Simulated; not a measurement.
# Y2Cl3: a trial structure relaxed, part 2 of 2

The task: take a trial cell of Y2Cl3 to zero force and stress.

DFT PBE, scalar-relativistic, plane waves, PAW.

### Step 5. Relaxation on the finer mesh

The end of the coarse run is made exact in the group found at a tolerance of 0.06 Å and reduced to its primitive cell.

File input.yaml:

```yaml
crystal:
  lattice:
    - [3.6749956944, 0.0, 0.0]
    - [0.0, 3.6749956944, 0.0]
    - [0.0, 0.0, 9.4266318461]
  atoms:
    - { symbol: "Y", position: [0.5, 0.0, 0.2045656666] }
    - { symbol: "Y", position: [0.0, 0.5, 0.7954343334] }
    - { symbol: Cl, position: [0.0, 0.5, 0.3291256835] }
    - { symbol: Cl, position: [0.5, 0.0, 0.6708743165] }
    - { symbol: Cl, position: [0.5, 0.5, 0.0] }
basis:
  ecutwfc: 420
kpoints:
  mp_grid: { grid: [10, 10, 4] }
hamiltonian:
  xc: pbe
scf:
  occupations: { method: gaussian, width: 0.1 }
output:
  forces: true
  stress: true
  eigenvalues: true
relax:
  adjacent_minimum: "off"
  f_tol: 0.01
  max_steps: 80
  cell: { stress_tol: 0.05 }
```

Command:

```bash
$ dft run input.yaml --threads 1 --pin off --max-ram 2560MiB --backend cpu --events-out ev --progress --plain --runs-dir out
```

What it wrote:

```text
Warning: RAYON_NUM_THREADS=1 ignored (pool sized by the plan → 1); use --threads N
Engine: dft, x86_64-unknown-linux-gnu
Pseudopotentials: kind: paw
Pseudopotential: Y, paw, valence charge 11, recommended cutoff 420 eV (normal), Y.paw
Pseudopotential: Cl, paw, valence charge 7, recommended cutoff 420 eV (normal), Cl.paw
Functional definition: PBE
  parameter kappa = 0.804
  parameter beta = 0.06672455060314922
  exchange = pbe_x(kappa = kappa, mu = beta*pi^2/3)
  correlation = pbe_c(beta = beta)
Crystal: 5 atoms, lattice volume = 127.312 Å³
Basis set: ecut = 420 eV, 2471 PW (Γ), exchange–correlation on 50×50×128 points (8 copies of the dense FFT grid, shifted against one another)
Bands: 27, of which v1, the nominal top of the filled ones, is band 22 counted from 1 (21 counted from 0)
Symmetry: 8 space group operations
Space group: P-4m2 (ITA 115), of the structure as read, at distance tolerance 5.0e-5 Å
k-points: 63 of 400 (time reversal used)
Non-local potential: Y, projectors of the file, l = 0: 3, l = 1: 2, l = 2: 2, l = 3: 1
Non-local potential: Cl, projectors of the file, l = 0: 2, l = 1: 2, l = 2: 2
PAW form: soft (Blöchl's): semilocal exchange-correlation on the pseudo side does not see the compensation charge
PAW one-centre angular grid: Y, 590 points (default); XC on 64 Gauss nodes
PAW one-centre angular grid: Cl, 110 points (default); XC on 64 Gauss nodes
Initial density: superposition of atomic densities (neutral atoms: chi_scale 0, normalization atom), corrected by the library's trained network
Initial wavefunctions: pseudopotential atomic-orbital guess
Functional: x = pbe(κ = 0.804, μ = 0.2195149727645171), c = pbe(β = 0.06672455060314922)
SCF iter   1: F=—  HF=-10943.502383 eV  |F-HF|=—  |Δ(HF+E_count)|=         —  Δρ=4.36e-3  dr2=3.22e-2  ethr=1.77e-3  ⟨swp⟩=6.5  Hψ=7336  notcnv=0
preconditioner: auto → LDOS  [metal: Δε(μ)=0.079 eV  Ē_g=7.235 eV  σ=0.100 eV  W_gap=0.38  n_scr=26 (ndim 8)  ℏωp=15.1 eV  f_vac=0.038  D(μ)=0.79/eV (n_scr^D=2)  β→1.0]
SCF iter   2: F=—  HF=-10943.503983 eV  |F-HF|=—  |Δ(HF+E_count)|=   1.60e-3  Δρ=2.04e-3  dr2=1.17e-2  ethr=7.48e-5  ⟨swp⟩=2.3  Hψ=3387  notcnv=0  defer=25
SCF iter   3: F=—  HF=-10943.501178 eV  |F-HF|=—  |Δ(HF+E_count)|=   2.80e-3  Δρ=5.85e-4  dr2=8.84e-4  ethr=2.73e-5  ⟨swp⟩=2.0  Hψ=2342  notcnv=0  defer=25
SCF iter   4: F=—  HF=-10943.501051 eV  |F-HF|=—  |Δ(HF+E_count)|=   1.27e-4  Δρ=1.47e-4  dr2=4.21e-5  ethr=2.06e-6  ⟨swp⟩=2.0  Hψ=2401  notcnv=0  defer=25
SCF iter   5: F=—  HF=-10943.501048 eV  |F-HF|=—  |Δ(HF+E_count)|=   2.53e-6  Δρ=3.92e-5  dr2=2.38e-6  ethr=9.79e-8  ⟨swp⟩=2.2  Hψ=2697  notcnv=0  defer=16
SCF iter   6: F=—  HF=-10943.501049 eV  |F-HF|=—  |Δ(HF+E_count)|=   6.57e-7  Δρ=1.17e-5  dr2=1.14e-7  ethr=5.54e-9  ⟨swp⟩=2.5  Hψ=2819  notcnv=0  defer=14
SCF iter   7: F=-10943.501049 eV  HF=-10943.501049 eV  |F-HF|=6.09e-9  |Δ(HF+E_count)|=   1.44e-7  Δρ=3.80e-6  dr2=2.11e-8  ethr=2.33e-10  ⟨swp⟩=7.3  Hψ=6800  notcnv=0
SCF 1 converged in 7 iterations: F = -10943.501049 eV  dr2 = 2.11e-8
relax step   1: F+E_penalty+E_count = -10943.50104899 eV  Δ(F+E_penalty+E_count) = +0.000e0 eV  max|allowed force component| = 1.826e-2 eV/Å  Δτ_max = 0.0000 Å  P = -0.286 GPa  Ω = 127.312 Å³  (7 SCF iters, dr2 threshold 1.00e-7 eV, accepted)
Crystal: 5 atoms, lattice volume = 126.706 Å³
Basis set: ecut = 420 eV, 2463 PW (Γ), exchange–correlation on 50×50×128 points (8 copies of the dense FFT grid, shifted against one another)
Initial density: handed on by an earlier stage of this run
Initial wavefunctions: those handed on with the density
iter 1 solved again at ethr=1.05e-5 eV; its pass at ethr=3.10e-3 eV (dr2=4.53e-3 eV) is discarded
SCF iter   1: F=—  HF=-10943.503240 eV  |F-HF|=—  |Δ(HF+E_count)|=         —  Δρ=1.07e-3  dr2=4.44e-3  ethr=1.05e-5  ⟨swp⟩=2.3  Hψ=9097  notcnv=0
preconditioner: auto → LDOS  [metal: Δε(μ)=0.127 eV  Ē_g=7.211 eV  σ=0.100 eV  W_gap=0.48  n_scr=26 (ndim 8)  ℏωp=15.1 eV  f_vac=0.055  D(μ)=0.73/eV (n_scr^D=2)  β→1.0]
SCF iter   2: F=—  HF=-10943.503447 eV  |F-HF|=—  |Δ(HF+E_count)|=   2.08e-4  Δρ=9.98e-4  dr2=5.54e-3  ethr=1.03e-5  ⟨swp⟩=2.1  Hψ=2949  notcnv=0
SCF iter   3: F=—  HF=-10943.502259 eV  |F-HF|=—  |Δ(HF+E_count)|=   1.19e-3  Δρ=1.29e-4  dr2=3.41e-5  ethr=1.03e-5  ⟨swp⟩=2.0  Hψ=2897  notcnv=0
SCF iter   4: F=—  HF=-10943.502259 eV  |F-HF|=—  |Δ(HF+E_count)|=   2.80e-7  Δρ=3.87e-5  dr2=2.37e-6  ethr=7.94e-8  ⟨swp⟩=2.0  Hψ=2619  notcnv=0
SCF iter   5: F=-10943.502259 eV  HF=-10943.502259 eV  |F-HF|=9.68e-8  |Δ(HF+E_count)|=   9.14e-8  Δρ=9.42e-6  dr2=8.02e-8  ethr=8.65e-10  ⟨swp⟩=7.1  Hψ=7665  notcnv=0
SCF 2 converged in 5 iterations: F = -10943.502259 eV  dr2 = 8.02e-8
relax step   2: F+E_penalty+E_count = -10943.50225893 eV  Δ(F+E_penalty+E_count) = -1.210e-3 eV  max|allowed force component| = 2.745e-2 eV/Å  Δτ_max = 0.0119 Å  P = +0.180 GPa  Ω = 126.706 Å³  energy of the carried Pulay correction = +8.842e-6 eV  (5 SCF iters, dr2 threshold 3.72e-7 eV, accepted)
Crystal: 5 atoms, lattice volume = 127.274 Å³
iter 1 solved again at ethr=2.39e-6 eV; its pass at ethr=3.10e-3 eV (dr2=1.03e-3 eV) is discarded
SCF iter   1: F=—  HF=-10943.503020 eV  |F-HF|=—  |Δ(HF+E_count)|=         —  Δρ=5.14e-4  dr2=9.97e-4  ethr=2.39e-6  ⟨swp⟩=2.1  Hψ=9030  notcnv=0
preconditioner: auto → LDOS  [metal: Δε(μ)=0.114 eV  Ē_g=7.222 eV  σ=0.100 eV  W_gap=0.46  n_scr=26 (ndim 8)  ℏωp=15.1 eV  f_vac=0.061  D(μ)=0.75/eV (n_scr^D=2)  β→1.0]
SCF iter   2: F=—  HF=-10943.502971 eV  |F-HF|=—  |Δ(HF+E_count)|=   4.82e-5  Δρ=5.08e-4  dr2=7.98e-4  ethr=2.32e-6  ⟨swp⟩=2.1  Hψ=2541  notcnv=0
SCF iter   3: F=—  HF=-10943.502750 eV  |F-HF|=—  |Δ(HF+E_count)|=   2.22e-4  Δρ=6.69e-5  dr2=1.01e-5  ethr=1.86e-6  ⟨swp⟩=2.0  Hψ=2338  notcnv=0
SCF iter   4: F=—  HF=-10943.502756 eV  |F-HF|=—  |Δ(HF+E_count)|=   6.85e-6  Δρ=2.53e-5  dr2=1.31e-6  ethr=2.36e-8  ⟨swp⟩=2.0  Hψ=2624  notcnv=0
SCF iter   5: F=-10943.502756 eV  HF=-10943.502756 eV  |F-HF|=3.32e-8  |Δ(HF+E_count)|=   1.03e-7  Δρ=5.88e-6  dr2=7.46e-8  ethr=3.96e-10  ⟨swp⟩=6.5  Hψ=7790  notcnv=0
SCF 3 converged in 5 iterations: F = -10943.502756 eV  dr2 = 7.46e-8
relax step   3: F+E_penalty+E_count = -10943.50275629 eV  Δ(F+E_penalty+E_count) = -4.974e-4 eV  max|allowed force component| = 7.561e-3 eV/Å  Δτ_max = 0.0098 Å  P = +0.078 GPa  Ω = 127.274 Å³  energy of the carried Pulay correction = +5.581e-7 eV  (5 SCF iters, dr2 threshold 1.70e-7 eV, accepted)
Crystal: 5 atoms, lattice volume = 128.381 Å³
Basis set: ecut = 420 eV, 2481 PW (Γ), exchange–correlation on 50×50×128 points (8 copies of the dense FFT grid, shifted against one another)
iter 1 solved again at ethr=9.10e-6 eV; its pass at ethr=3.10e-3 eV (dr2=3.91e-3 eV) is discarded
SCF iter   1: F=—  HF=-10943.504424 eV  |F-HF|=—  |Δ(HF+E_count)|=         —  Δρ=1.30e-3  dr2=3.77e-3  ethr=9.10e-6  ⟨swp⟩=2.4  Hψ=9524  notcnv=0
preconditioner: auto → LDOS  [metal: Δε(μ)=0.114 eV  Ē_g=7.220 eV  σ=0.100 eV  W_gap=0.48  n_scr=26 (ndim 8)  ℏωp=15.0 eV  f_vac=0.074  D(μ)=0.75/eV (n_scr^D=2)  β→1.0]
SCF iter   2: F=—  HF=-10943.504214 eV  |F-HF|=—  |Δ(HF+E_count)|=   2.10e-4  Δρ=1.09e-3  dr2=2.63e-3  ethr=8.77e-6  ⟨swp⟩=2.0  Hψ=2941  notcnv=0
SCF iter   3: F=—  HF=-10943.503314 eV  |F-HF|=—  |Δ(HF+E_count)|=   9.00e-4  Δρ=1.45e-4  dr2=3.52e-5  ethr=6.11e-6  ⟨swp⟩=2.5  Hψ=2865  notcnv=0
SCF iter   4: F=—  HF=-10943.503319 eV  |F-HF|=—  |Δ(HF+E_count)|=   5.29e-6  Δρ=4.53e-5  dr2=4.10e-6  ethr=8.20e-8  ⟨swp⟩=2.0  Hψ=2546  notcnv=0
SCF iter   5: F=—  HF=-10943.503319 eV  |F-HF|=—  |Δ(HF+E_count)|=   1.18e-7  Δρ=1.23e-5  dr2=2.37e-7  ethr=9.53e-9  ⟨swp⟩=2.0  Hψ=2556  notcnv=0
SCF iter   6: F=-10943.503320 eV  HF=-10943.503320 eV  |F-HF|=3.36e-8  |Δ(HF+E_count)|=   2.92e-7  Δρ=4.12e-6  dr2=6.21e-8  ethr=1.48e-10  ⟨swp⟩=6.3  Hψ=7201  notcnv=0
SCF 4 converged in 6 iterations: F = -10943.503320 eV  dr2 = 6.21e-8
relax step   4: F+E_penalty+E_count = -10943.50331963 eV  Δ(F+E_penalty+E_count) = -5.633e-4 eV  max|allowed force component| = 1.272e-2 eV/Å  Δτ_max = 0.0229 Å  P = -0.007 GPa  Ω = 128.381 Å³  energy of the carried Pulay correction = -1.548e-5 eV  (6 SCF iters, dr2 threshold 6.37e-8 eV, accepted)
Crystal: 5 atoms, lattice volume = 129.172 Å³
Basis set: ecut = 420 eV, 2521 PW (Γ), exchange–correlation on 50×50×128 points (8 copies of the dense FFT grid, shifted against one another)
iter 1 solved again at ethr=7.08e-6 eV; its pass at ethr=3.10e-3 eV (dr2=3.05e-3 eV) is discarded
SCF iter   1: F=—  HF=-10943.504354 eV  |F-HF|=—  |Δ(HF+E_count)|=         —  Δρ=1.17e-3  dr2=2.75e-3  ethr=7.08e-6  ⟨swp⟩=2.4  Hψ=9266  notcnv=0
preconditioner: auto → LDOS  [insulator: Δε(μ)=0.119 eV  Ē_g=7.214 eV  σ=0.100 eV  W_gap=0.50  n_scr=26 (ndim 8)  ℏωp=15.0 eV  f_vac=0.082  D(μ)=0.74/eV (n_scr^D=2)  ε∞_Penn≈5.3  β→1.0]
SCF iter   2: F=—  HF=-10943.504301 eV  |F-HF|=—  |Δ(HF+E_count)|=   5.29e-5  Δρ=9.70e-4  dr2=2.33e-3  ethr=6.40e-6  ⟨swp⟩=2.0  Hψ=2944  notcnv=0
SCF iter   3: F=—  HF=-10943.503535 eV  |F-HF|=—  |Δ(HF+E_count)|=   7.65e-4  Δρ=1.30e-4  dr2=3.59e-5  ethr=5.42e-6  ⟨swp⟩=2.0  Hψ=2927  notcnv=0
SCF iter   4: F=—  HF=-10943.503524 eV  |F-HF|=—  |Δ(HF+E_count)|=   1.14e-5  Δρ=4.54e-5  dr2=6.50e-6  ethr=8.34e-8  ⟨swp⟩=2.0  Hψ=2564  notcnv=0
SCF iter   5: F=—  HF=-10943.503525 eV  |F-HF|=—  |Δ(HF+E_count)|=   9.01e-7  Δρ=1.10e-5  dr2=1.49e-7  ethr=1.51e-8  ⟨swp⟩=2.0  Hψ=2411  notcnv=0
SCF iter   6: F=—  HF=-10943.503525 eV  |F-HF|=—  |Δ(HF+E_count)|=   3.22e-7  Δρ=4.07e-6  dr2=4.90e-8  ethr=3.47e-10  ⟨swp⟩=2.0  Hψ=2900  notcnv=0
SCF iter   7: F=-10943.503525 eV  HF=-10943.503525 eV  |F-HF|=1.35e-9  |Δ(HF+E_count)|=   2.50e-9  Δρ=1.06e-6  dr2=1.44e-9  ethr=2.35e-11  ⟨swp⟩=3.1  Hψ=6970  notcnv=0
SCF 5 converged in 7 iterations: F = -10943.503525 eV  dr2 = 1.44e-9
relax step   5: F+E_penalty+E_count = -10943.50352526 eV  Δ(F+E_penalty+E_count) = -2.056e-4 eV  max|allowed force component| = 1.078e-2 eV/Å  Δτ_max = 0.0184 Å  P = -0.010 GPa  Ω = 129.172 Å³  energy of the carried Pulay correction = -2.686e-5 eV  (7 SCF iters, dr2 threshold 1.01e-8 eV, accepted)
Crystal: 5 atoms, lattice volume = 129.561 Å³
Basis set: ecut = 420 eV, 2537 PW (Γ), exchange–correlation on 50×50×128 points (8 copies of the dense FFT grid, shifted against one another)
iter 1 solved again at ethr=2.27e-6 eV; its pass at ethr=3.10e-3 eV (dr2=9.75e-4 eV) is discarded
SCF iter   1: F=—  HF=-10943.503843 eV  |F-HF|=—  |Δ(HF+E_count)|=         —  Δρ=6.49e-4  dr2=8.97e-4  ethr=2.27e-6  ⟨swp⟩=2.9  Hψ=9115  notcnv=0
preconditioner: auto → LDOS  [insulator: Δε(μ)=0.123 eV  Ē_g=7.208 eV  σ=0.100 eV  W_gap=0.52  n_scr=26 (ndim 8)  ℏωp=14.9 eV  f_vac=0.085  D(μ)=0.74/eV (n_scr^D=2)  ε∞_Penn≈5.3  β→1.0]
SCF iter   2: F=—  HF=-10943.503852 eV  |F-HF|=—  |Δ(HF+E_count)|=   8.48e-6  Δρ=5.52e-4  dr2=8.91e-4  ethr=2.08e-6  ⟨swp⟩=2.0  Hψ=2946  notcnv=0
SCF iter   3: F=—  HF=-10943.503581 eV  |F-HF|=—  |Δ(HF+E_count)|=   2.71e-4  Δρ=7.30e-5  dr2=1.25e-5  ethr=2.07e-6  ⟨swp⟩=2.0  Hψ=2930  notcnv=0
SCF iter   4: F=—  HF=-10943.503559 eV  |F-HF|=—  |Δ(HF+E_count)|=   2.18e-5  Δρ=2.56e-5  dr2=1.85e-6  ethr=2.91e-8  ⟨swp⟩=2.0  Hψ=2564  notcnv=0
SCF iter   5: F=—  HF=-10943.503563 eV  |F-HF|=—  |Δ(HF+E_count)|=   3.41e-6  Δρ=5.96e-6  dr2=4.46e-8  ethr=4.29e-9  ⟨swp⟩=2.0  Hψ=2365  notcnv=0
SCF iter   6: F=—  HF=-10943.503563 eV  |F-HF|=—  |Δ(HF+E_count)|=   9.54e-8  Δρ=2.23e-6  dr2=1.39e-8  ethr=1.69e-11  ⟨swp⟩=5.9  Hψ=7243  notcnv=0
SCF iter   7: F=-10943.503563 eV  HF=-10943.503563 eV  |F-HF|=3.57e-10  |Δ(HF+E_count)|=  1.56e-10  Δρ=5.56e-7  dr2=4.34e-10  ethr=1.69e-11  ⟨swp⟩=4.3  Hψ=6078  notcnv=0
SCF 6 converged in 7 iterations: F = -10943.503563 eV  dr2 = 4.34e-10
relax step   6: F+E_penalty+E_count = -10943.50356264 eV  Δ(F+E_penalty+E_count) = -3.737e-5 eV  max|allowed force component| = 2.536e-3 eV/Å  Δτ_max = 0.0091 Å  P = -0.001 GPa  Ω = 129.561 Å³  energy of the carried Pulay correction = -3.243e-5 eV  (7 SCF iters, dr2 threshold 7.26e-9 eV, accepted)
Basis set: ecut = 420 eV, 2537 PW (Γ), exchange–correlation on 50×50×144 points (8 copies of the dense FFT grid, shifted against one another)
Initial wavefunctions: pseudopotential atomic-orbital guess (no wavefunctions were taken with the density)
iter 1 solved again at ethr=3.33e-8 eV; its pass at ethr=3.10e-3 eV (dr2=1.43e-5 eV) is discarded
SCF iter   1: F=—  HF=-10943.503607 eV  |F-HF|=—  |Δ(HF+E_count)|=         —  Δρ=1.82e-5  dr2=2.62e-8  ethr=3.33e-8  ⟨swp⟩=4.8  Hψ=13497  notcnv=0
preconditioner: auto → LDOS  [insulator: Δε(μ)=0.125 eV  Ē_g=7.203 eV  σ=0.100 eV  W_gap=0.52  n_scr=26 (ndim 8)  ℏωp=14.9 eV  f_vac=0.083  D(μ)=0.74/eV (n_scr^D=2)  ε∞_Penn≈5.3  β→1.0]
SCF iter   2: F=—  HF=-10943.503606 eV  |F-HF|=—  |Δ(HF+E_count)|=   1.67e-6  Δρ=1.08e-6  dr2=1.09e-9  ethr=6.09e-11  ⟨swp⟩=2.2  Hψ=3101  notcnv=0
SCF iter   3: F=—  HF=-10943.503606 eV  |F-HF|=—  |Δ(HF+E_count)|=  6.35e-10  Δρ=5.19e-7  dr2=7.41e-10  ethr=1.00e-12  ⟨swp⟩=6.6  Hψ=7355  notcnv=0
SCF iter   4: F=—  HF=-10943.503606 eV  |F-HF|=—  |Δ(HF+E_count)|=  1.47e-10  Δρ=1.99e-7  dr2=5.66e-11  ethr=1.72e-12  ⟨swp⟩=2.0  Hψ=2458  notcnv=0
SCF iter   5: F=-10943.503606 eV  HF=-10943.503606 eV  |F-HF|=3.64e-12  |Δ(HF+E_count)|=  1.27e-11  Δρ=5.34e-8  dr2=7.60e-12  ethr=1.00e-12  ⟨swp⟩=4.0  Hψ=5562  notcnv=0
SCF 7 converged in 5 iterations: F = -10943.503606 eV  dr2 = 7.60e-12
relax step   7: F+E_penalty+E_count = -10943.50360553 eV  Δ(F+E_penalty+E_count) = -4.289e-5 eV  max|allowed force component| = 2.544e-3 eV/Å  Δτ_max = 0.0000 Å  P = -0.000 GPa  Ω = 129.561 Å³  stress off target by 2.40e-3 GPa  SCF on the basis re-selected at this cell (its energy is not comparable with the rows above)  (5 SCF iters)
basis re-selected at this cell: Δ(F+E_penalty+E_count) = -4.289e-5 eV, ΔP = +0.000 GPa vs the last step (what re-selecting the basis moved, of the pressure what is left beyond the Pulay correction that the steps carried, after the strain that the cell walked since its last selection, with what the two solves' SCF thresholds leave and, on support functions, any second-order correction that the steps lacked; it is no measure of the basis error at this ecutwfc). The dense FFT grid was sized anew with the basis: this SCF ran on 25×25×72 points, the steps before it on 25×25×64, so part of this shift can come from that change (see relax.cell in the input reference). This SCF's stress stands 2.40e-3 GPa from its target on what of the cell is left free (relax.cell.stress_tol is 5.00e-2 GPa) and its largest allowed force component is 2.54e-3 eV/Å (relax.f_tol is 1.00e-2 eV/Å): within both
SCF converged after 5 iterations
Free energy (F): -10943.503606 eV
Harris-Foulkes:  -10943.503606 eV  (|F-HF|=3.64e-12)
Internal energy: -10943.499910 eV  (E = F + TS)
E sigma→0 (E₀):  -10943.501758 eV
Entropy (-TS):   -0.003696 eV (-0.739 meV/atom)
Fermi energy:    9.204445 eV
--- Per-component energies (eV) ---
  E_band       = -304.099633
  E_kinetic    = 1101.425565
  E_local      = -2375.725409  (includes V_loc(G=0)·N_el)
  E_nonlocal   = 185.317397
  E_hartree    = 825.039628
  E_xc         = -670.494342
  E_vxc        = -767.786763  (∫ρ·V_xc dr)
  E_paw        = -7629.031715  (= ΣΔE_a)
  E_vpaw       = -97.410028  (= ΣTr[D̂ρ^β])
  E_aug_tail   = 0.000273  (compensation charges beyond the density's cutoff)
  E_ewald      = -2380.031307
  E_smearing   = -0.003696  (= −TS)
  E_closure    = -0.000000  (closes the sum)
  Σ components = -10943.503606   (vs F -10943.503606, Δ=0.00e0)
--- Forces (eV/Å), atoms counted from 1 ---
  atom   1  Y      0.00000000     0.00000000    -0.00254430
  atom   2  Y      0.00000000     0.00000000     0.00254430
  atom   3  Cl    -0.00000000    -0.00000000     0.00101353
  atom   4  Cl    -0.00000000    -0.00000000    -0.00101353
  atom   5  Cl     0.00000000     0.00000000     0.00000000
  max |Σ_I F_I| component: 7.91e-17 eV/Å
--- Stress (GPa, compression-positive) ---
        0.000848       0.000000      -0.000000
        0.000000       0.000848       0.000000
       -0.000000       0.000000      -0.002398
  P = ⅓ Tr σ = -0.0002 GPa (-0.002 kbar)
--- Band table (eV; the first three rows and the last of 63) ---
  k-point 0: bands = ["-34.7870", "-34.7846", "-15.1354", "-14.9923", "-14.7663", "-14.7663", "-14.5969", "-14.5969", "-9.6121", "-9.1484", "-8.9717", "1.0650", "2.0719", "2.6852", "2.6852", "3.1125", "3.1125", "3.1414", "3.2768", "3.2768", "7.1514", "8.1483", "9.0643", "9.7311", "10.2518", "11.1777", "11.3118"]
  k-point 1: bands = ["-34.7870", "-34.7846", "-15.1348", "-14.9929", "-14.7663", "-14.7663", "-14.5969", "-14.5969", "-9.6023", "-9.1800", "-8.9498", "1.0143", "2.2479", "2.6849", "2.6849", "2.9935", "3.1149", "3.1149", "3.2745", "3.2745", "7.1632", "8.0950", "9.3145", "9.8067", "10.1880", "10.7037", "11.3143"]
  k-point 2: bands = ["-34.7870", "-34.7846", "-15.1343", "-14.9935", "-14.7663", "-14.7663", "-14.5969", "-14.5969", "-9.5917", "-9.2078", "-8.9323", "0.9710", "2.5784", "2.6841", "2.6847", "2.6847", "3.1174", "3.1174", "3.2721", "3.2721", "7.1752", "8.0504", "9.7512", "9.9480", "10.0583", "10.1632", "11.3167"]
  k-point 62: bands = ["-34.7477", "-34.7477", "-15.1421", "-15.0454", "-14.9105", "-14.9105", "-14.8331", "-14.8263", "-9.1389", "-8.9113", "-8.9113", "1.6271", "1.6271", "1.6359", "1.8500", "1.9147", "1.9500", "1.9897", "3.0248", "3.0248", "8.4705", "10.2277", "10.2277", "10.9224", "11.5599", "11.5599", "12.0226"]
--- Relaxed structure (6 steps of the walk, 6 accepted, 1 SCFs on fresh bases) ---
  F+E_penalty+E_count = -10943.50360553 eV   max|allowed force component| = 2.544e-3 eV/Å   (the final SCF, on the basis selected at the relaxed cell)
  cell:  # Å, volume = 129.5607 Å³
    - [3.6578006626443926, 1.4069346160764303e-34, -1.0670719728804676e-32]
    - [1.4069346160764303e-34, 3.6578006626443926, 0.0]
    - [-2.7371173949846056e-32, 0.0, 9.683522733902434]
  atoms:
    - { symbol: Y, position: [0.49999999999999994, -5.74276772383295e-68, 0.19952346556110373] }
    - { symbol: Y, position: [-1.752991350110167e-33, 0.49999999999999994, 0.8004765344388962] }
    - { symbol: Cl, position: [8.990303919623288e-33, 0.49999999999999994, 0.32166842369361837] }
    - { symbol: Cl, position: [0.49999999999999994, -1.952402275849617e-67, 0.6783315763063815] }
    - { symbol: Cl, position: [0.49999999999999994, 0.49999999999999994, 2.576331510572675e-19] }
```

Wall time 91 s (1 thread of Intel Xeon Platinum 8488C (Sapphire Rapids), shared host); peak memory 0.53 GiB.

Relaxation path:

| step | energy from step 1 (eV/cell) | largest force component (eV/Å) | pressure (GPa) | volume (Å³) |
| --- | --- | --- | --- | --- |
| 1 | 0.0000 | 0.0183 | -0.29 | 127.31 |
| 2 | -0.0012 | 0.0274 | 0.18 | 126.71 |
| 3 | -0.0017 | 0.0076 | 0.08 | 127.27 |
| 4 | -0.0023 | 0.0127 | -0.01 | 128.38 |
| 5 | -0.0025 | 0.0108 | -0.01 | 129.17 |
| 6 | -0.0025 | 0.0025 | 0.00 | 129.56 |
| 7 | -0.0026 | 0.0025 | 0.00 | 129.56 |

Step 1 is the start. Step 7 repeats the geometry before it on a plane-wave basis chosen anew for that cell, so its energy need not be comparable with the rows above.

|  | before | after | change |
| --- | --- | --- | --- |
| a (Å) | 3.675 | 3.658 | -0.5 % |
| b (Å) | 3.675 | 3.658 | -0.5 % |
| c (Å) | 9.427 | 9.684 | +2.7 % |
| volume (Å³/atom) | 25.46 | 25.91 | +1.8 % |
| shortest distance (Å) | 2.664 | 2.660 | -0.1 % |
| space group (0.01 Å) | P-4m2 | P-4m2 | same |

The run keeps the 8 symmetry operations of the start, so it could not have lowered the symmetry.

### Step 6. Results

What follows sums up all 2 parts. Changes of volume or cell count from the first structure of part 1.

| quantity | value |
| --- | --- |
| symmetry at the end (tolerance 0.05 Å) | space group P-4m2 (No. 115) |
| conventional cell | a = 3.658 Å, b = 3.658 Å, c = 9.684 Å, α = 90.00°, β = 90.00°, γ = 90.00° |
| volume | 25.91 Å³/atom |
| energy over the elements (uncorrected; H, N, O, F and Cl as molecules) | -1.57 eV/atom |
| gap on the mesh | none (metal) |

The space group P-4m2 (No. 115) is kept, and the volume per atom grows by 5.2 % from the first guess. It lies below the elements, which doesn't yet make it stable: competing phases were not computed in this session. No finished test with a distortion of lower symmetry is shown, so the end may be a saddle point. Spin polarisation is off in the runs that give these values; a magnetic solution could lie lower. Layers here are held mostly by dispersion, which this level lacks, so their spacing and the stiffness across them are unreliable there.
